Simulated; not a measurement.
**InSb: how settings move the results**

The task, for InSb: sweep the plane-wave cutoff on the displaced cell, then test the k-point mesh on the displaced cell.

Method: DFT PBE, scalar-relativistic, plane waves, PAW.

1 further run of the same task is left out (set aside as unsound or not needed).

## (1) Starting point

It takes space group Pmmn (No. 59, orthorhombic). Conventional cell: a = 5.920 Å, b = 5.938 Å, c = 3.222 Å, α = 90.00°, β = 90.00°, γ = 90.00°. In (site symmetry mm2) is surrounded by 4 Sb at 3.09 to 3.10 Å and 2 In at 3.22 Å. Sb (site symmetry mm2) is surrounded by 4 In at 3.09 to 3.10 Å and 2 Sb at 3.22 Å.

As a file:

```
CELL_PARAMETERS angstrom
5.92042 0.00000 0.00000
0.00000 5.93800 0.00000
0.00000 0.00000 3.22250
ATOMIC_POSITIONS crystal
In 0.00000 0.00000 0.00881
In 0.50000 0.50000 0.99120
Sb 0.00000 0.50000 0.27700
Sb 0.50000 0.00000 0.72300
```

The structure comes from the Materials Project (structure only); it is used as listed.

## (2) The base run, which the others are set against

input.yaml

```yaml
crystal:
  lattice:
    - [5.92042, 0.0, 0.0]
    - [0.0, 5.938004, 0.0]
    - [0.0, 0.0, 3.222499]
  atoms:
    - { symbol: In, position: [0.0, 0.0, 0.008805] }
    - { symbol: In, position: [0.5, 0.5, 0.991195] }
    - { symbol: Sb, position: [0.0, 0.5, 0.276997] }
    - { symbol: Sb, position: [0.5, 0.0, 0.723003] }
basis:
  ecutwfc: 420
kpoints:
  mp_grid: { grid: [8, 8, 14] }
hamiltonian:
  xc: pbe
scf:
  occupations: { method: gaussian, width: 0.1 }
output:
  forces: true
  stress: true
  eigenvalues: true
  populations: true
```

It was run beforehand and gave: -6041.1563 eV/atom at zero smearing, pressure 0.04 GPa, largest force 0.060 eV/Å, no gap on the mesh, in 7 SCF cycles and 51 s.

The runs on the displaced cell use a copy made earlier, with the atoms moved and the axes strained (about 1 %) at random, so that forces and shear stress do not vanish.

## (3) Plane-wave cutoff on the displaced cell: 200 eV

input.yaml

```yaml
crystal:
  lattice:
    - [5.8595943908, -0.0120408515, -0.100534748]
    - [-0.0120766135, 5.9090717055, -0.0148073365]
    - [-0.0547213077, -0.0080358025, 3.2514192437]
  atoms:
    - { symbol: In, position: [0.0028042434, 0.0066341898, 0.0101768982] }
    - { symbol: In, position: [0.4908034277, 0.4931787652, 0.9855535168] }
    - { symbol: Sb, position: [-0.001051268, 0.5047063651, 0.2522785669] }
    - { symbol: Sb, position: [0.49412191, -0.0044030648, 0.7449950991] }
basis:
  ecutwfc: 200
kpoints:
  mp_grid: { grid: [6, 6, 10] }
hamiltonian:
  xc: pbe
scf:
  occupations: { method: gaussian, width: 0.1 }
output:
  forces: true
  stress: true
  eigenvalues: true
```

Run with:

```console
$ dft run input.yaml --threads 1 --pin off --max-ram 2560MiB --backend cpu --events-out ev --progress --plain --runs-dir out
```

Log, shortened:

```text
Warning: basis.ecutwfc = 200 eV is below the records' recommended 420 eV, and the density's cutoff is lower with it unless basis.ecutrho_ratio is high enough to keep the records' density cutoff: compare with a run at a higher cutoff
Warning: RAYON_NUM_THREADS=1 ignored (pool sized by the plan → 1); use --threads N
[...]
Pseudopotentials: kind: paw
Pseudopotential: In, paw, valence charge 13, recommended cutoff 420 eV (normal), In.paw
Pseudopotential: Sb, paw, valence charge 15, recommended cutoff 420 eV (normal), Sb.paw
Functional definition: PBE
[...]
Crystal: 4 atoms, lattice volume = 112.546 Å³
Basis set: ecut = 200 eV, 723 PW (Γ), exchange–correlation on 60×60×30 points (8 copies of the dense FFT grid, shifted against one another)
Bands: 34, of which v1, the nominal top of the filled ones, is band 28 counted from 1 (27 counted from 0)
Symmetry: 1 space group operations
Space group: P1 (ITA 1), of the structure as read, at distance tolerance 4.8e-5 Å
k-points: 184 of 360 (time reversal used)
[...]
SCF iter   1: F=—  HF=-24130.289311 eV  |F-HF|=—  |Δ(HF+E_count)|=         —  Δρ=8.46e-2  dr2=3.68e0  ethr=1.77e-3  ⟨swp⟩=6.9  Hψ=25345  notcnv=0
[...]
SCF iter   8: F=-24127.849810 eV  HF=-24127.849810 eV  |F-HF|=7.49e-9  |Δ(HF+E_count)|=   1.18e-8  Δρ=4.59e-6  dr2=2.78e-8  ethr=1.79e-10  ⟨swp⟩=7.9  Hψ=22756  notcnv=0
[...]
SCF converged after 8 iterations
Free energy (F): -24127.849810 eV
[...]
E sigma→0 (E₀):  -24127.845049 eV
Entropy (-TS):   -0.009522 eV (-2.380 meV/atom)
Fermi energy:    10.060113 eV
[...]
--- Forces (eV/Å), atoms counted from 1 ---
  atom   1  In     0.03668420    -0.02210862    -0.04027015
  atom   2  In    -0.01848454     0.00934649     0.02360373
  atom   3  Sb     0.03535010    -0.11587521     0.49403305
  atom   4  Sb    -0.05354923     0.12863763    -0.47736707
[...]
--- Stress (GPa, compression-positive) ---
        4.405533       0.198035       0.516762
        0.198035       2.966313      -0.036961
        0.516762      -0.036961       1.135932
  P = ⅓ Tr σ = 2.8359 GPa (28.359 kbar)
--- Band table (eV; the first three rows and the last of 184) ---
[...]
```

Wall time 24 s (1 thread of Intel Xeon at 2.70GHz, shared host); peak memory 0.52 GiB.

Read-out: -6031.9613 eV/atom at zero smearing, pressure 2.84 GPa, largest force 0.509 eV/Å and no gap on the mesh. The log warns that the cutoff lies under the recommended one.

## (4) Plane-wave cutoff on the displaced cell set to 250 eV

Changes to input.yaml since step 3:

```diff
@@ -11,3 +11,3 @@
 basis:
-  ecutwfc: 200
+  ecutwfc: 250
 kpoints:
```

Run with:

```console
$ dft run input.yaml --threads 1 --pin off --max-ram 2560MiB --backend cpu --events-out ev --progress --plain --runs-dir out
```

Log, shortened:

```text
Warning: basis.ecutwfc = 250 eV is below the records' recommended 420 eV, and the density's cutoff is lower with it unless basis.ecutrho_ratio is high enough to keep the records' density cutoff: compare with a run at a higher cutoff
Warning: RAYON_NUM_THREADS=1 ignored (pool sized by the plan → 1); use --threads N
[...]
[... 4 set-up lines as earlier in the session ...]
[...]
Crystal: 4 atoms, lattice volume = 112.546 Å³
Basis set: ecut = 250 eV, 1029 PW (Γ), exchange–correlation on 64×64×36 points (8 copies of the dense FFT grid, shifted against one another)
Bands: 34, of which v1, the nominal top of the filled ones, is band 28 counted from 1 (27 counted from 0)
[... 2 set-up lines as earlier in the session ...]
k-points: 184 of 360 (time reversal used)
[...]
SCF iter   1: F=—  HF=-24160.601117 eV  |F-HF|=—  |Δ(HF+E_count)|=         —  Δρ=1.83e-2  dr2=1.46e-1  ethr=1.77e-3  ⟨swp⟩=7.1  Hψ=25803  notcnv=0
[...]
SCF iter   7: F=-24160.513377 eV  HF=-24160.513377 eV  |F-HF|=3.01e-9  |Δ(HF+E_count)|=   7.19e-8  Δρ=3.18e-6  dr2=1.23e-8  ethr=1.79e-10  ⟨swp⟩=7.7  Hψ=23227  notcnv=0
[...]
SCF converged after 7 iterations
Free energy (F): -24160.513377 eV
[...]
E sigma→0 (E₀):  -24160.508632 eV
Entropy (-TS):   -0.009490 eV (-2.373 meV/atom)
Fermi energy:    9.984663 eV
[...]
--- Forces (eV/Å), atoms counted from 1 ---
  atom   1  In    -0.09663941    -0.04900226     0.00882905
  atom   2  In     0.08602102     0.05836643    -0.00734852
  atom   3  Sb    -0.09194295     0.02911206     0.11332963
  atom   4  Sb     0.10256151    -0.03847580    -0.11480913
[...]
--- Stress (GPa, compression-positive) ---
        1.477012       0.160420       0.033241
        0.160420       1.133025       0.136430
        0.033241       0.136430       0.726874
  P = ⅓ Tr σ = 1.1123 GPa (11.123 kbar)
--- Band table (eV; the first three rows and the last of 184) ---
[...]
```

It took 34 s on 1 thread of Intel Xeon at 2.70GHz, shared host; peak memory 0.59 GiB.

Result: -6040.1272 eV/atom at zero smearing, pressure 1.11 GPa, largest force 0.159 eV/Å and no gap on the mesh. The log warns that the cutoff lies under the recommended one.

## (5) Plane-wave cutoff on the displaced cell: 300 eV

Changes to input.yaml since step 4:

```diff
@@ -11,3 +11,3 @@
 basis:
-  ecutwfc: 250
+  ecutwfc: 300
 kpoints:
```

Run with:

```console
$ dft run input.yaml --threads 1 --pin off --max-ram 2560MiB --backend cpu --events-out ev --progress --plain --runs-dir out
```

Log, shortened:

```text
Warning: basis.ecutwfc = 300 eV is below the records' recommended 420 eV, and the density's cutoff is lower with it unless basis.ecutrho_ratio is high enough to keep the records' density cutoff: compare with a run at a higher cutoff
Warning: RAYON_NUM_THREADS=1 ignored (pool sized by the plan → 1); use --threads N
[...]
[... 4 set-up lines as earlier in the session ...]
[...]
Crystal: 4 atoms, lattice volume = 112.546 Å³
Basis set: ecut = 300 eV, 1351 PW (Γ), exchange–correlation on 72×72×40 points (8 copies of the dense FFT grid, shifted against one another)
Bands: 34, of which v1, the nominal top of the filled ones, is band 28 counted from 1 (27 counted from 0)
[... 2 set-up lines as earlier in the session ...]
k-points: 184 of 360 (time reversal used)
[...]
SCF iter   1: F=—  HF=-24164.296877 eV  |F-HF|=—  |Δ(HF+E_count)|=         —  Δρ=2.81e-3  dr2=3.46e-3  ethr=1.77e-3  ⟨swp⟩=7.2  Hψ=26859  notcnv=0
[...]
SCF iter   7: F=-24164.292867 eV  HF=-24164.292867 eV  |F-HF|=2.41e-9  |Δ(HF+E_count)|=   1.75e-8  Δρ=2.53e-6  dr2=1.16e-8  ethr=1.79e-10  ⟨swp⟩=7.9  Hψ=25601  notcnv=0
[...]
SCF converged after 7 iterations
Free energy (F): -24164.292867 eV
[...]
E sigma→0 (E₀):  -24164.288141 eV
Entropy (-TS):   -0.009451 eV (-2.363 meV/atom)
Fermi energy:    9.962776 eV
[...]
--- Forces (eV/Å), atoms counted from 1 ---
  atom   1  In    -0.09133205    -0.04637210     0.01366326
  atom   2  In     0.08047162     0.05584956    -0.01163555
  atom   3  Sb    -0.08826692     0.02628053     0.08978382
  atom   4  Sb     0.09912721    -0.03575818    -0.09181143
[...]
--- Stress (GPa, compression-positive) ---
        0.881897       0.139492       0.016780
        0.139492       0.509459       0.129592
        0.016780       0.129592       0.473058
  P = ⅓ Tr σ = 0.6215 GPa (6.215 kbar)
--- Band table (eV; the first three rows and the last of 184) ---
[...]
```

Run time: 44 s. Hardware: 1 thread of Intel Xeon at 2.70GHz, shared host; peak memory 0.59 GiB.

Read-out: -6041.0720 eV/atom at zero smearing, pressure 0.62 GPa, largest force 0.140 eV/Å and no gap on the mesh. The log warns that the cutoff lies under the recommended one.

## (6) Plane-wave cutoff on the displaced cell: 350 eV

Changes to input.yaml since step 5:

```diff
@@ -11,3 +11,3 @@
 basis:
-  ecutwfc: 300
+  ecutwfc: 350
 kpoints:
```

Run with:

```console
$ dft run input.yaml --threads 1 --pin off --max-ram 2560MiB --backend cpu --events-out ev --progress --plain --runs-dir out
```

Log, shortened:

```text
Warning: basis.ecutwfc = 350 eV is below the records' recommended 420 eV, and the density's cutoff is lower with it unless basis.ecutrho_ratio is high enough to keep the records' density cutoff: compare with a run at a higher cutoff
Warning: RAYON_NUM_THREADS=1 ignored (pool sized by the plan → 1); use --threads N
[...]
[... 4 set-up lines as earlier in the session ...]
[...]
Crystal: 4 atoms, lattice volume = 112.546 Å³
Basis set: ecut = 350 eV, 1665 PW (Γ), exchange–correlation on 72×80×40 points (8 copies of the dense FFT grid, shifted against one another)
Bands: 34, of which v1, the nominal top of the filled ones, is band 28 counted from 1 (27 counted from 0)
[... 2 set-up lines as earlier in the session ...]
k-points: 184 of 360 (time reversal used)
[...]
SCF iter   1: F=—  HF=-24164.601786 eV  |F-HF|=—  |Δ(HF+E_count)|=         —  Δρ=1.01e-3  dr2=8.86e-4  ethr=1.77e-3  ⟨swp⟩=7.2  Hψ=26708  notcnv=0
[...]
SCF iter   7: F=-24164.598384 eV  HF=-24164.598384 eV  |F-HF|=7.38e-9  |Δ(HF+E_count)|=   1.36e-7  Δρ=3.07e-6  dr2=1.20e-8  ethr=1.79e-10  ⟨swp⟩=7.6  Hψ=25400  notcnv=0
[...]
SCF converged after 7 iterations
Free energy (F): -24164.598384 eV
[...]
E sigma→0 (E₀):  -24164.593662 eV
Entropy (-TS):   -0.009444 eV (-2.361 meV/atom)
Fermi energy:    9.958769 eV
[...]
--- Forces (eV/Å), atoms counted from 1 ---
  atom   1  In    -0.08716426    -0.04561982     0.01613174
  atom   2  In     0.07663583     0.05479848    -0.01413713
  atom   3  Sb    -0.08322726     0.02654133     0.08484143
  atom   4  Sb     0.09375532    -0.03571998    -0.08683608
[...]
--- Stress (GPa, compression-positive) ---
        0.882842       0.137228      -0.001539
        0.137228       0.530263       0.125830
       -0.001539       0.125830       0.524938
  P = ⅓ Tr σ = 0.6460 GPa (6.460 kbar)
--- Band table (eV; the first three rows and the last of 184) ---
[...]
```

Wall time 41 s (1 thread of Intel Xeon at 2.70GHz, shared host); peak memory 0.65 GiB.

Read-out: -6041.1484 eV/atom at zero smearing, pressure 0.65 GPa, largest force 0.133 eV/Å and no gap on the mesh. The log warns that the cutoff lies under the recommended one.

[end of part 1 of 2]
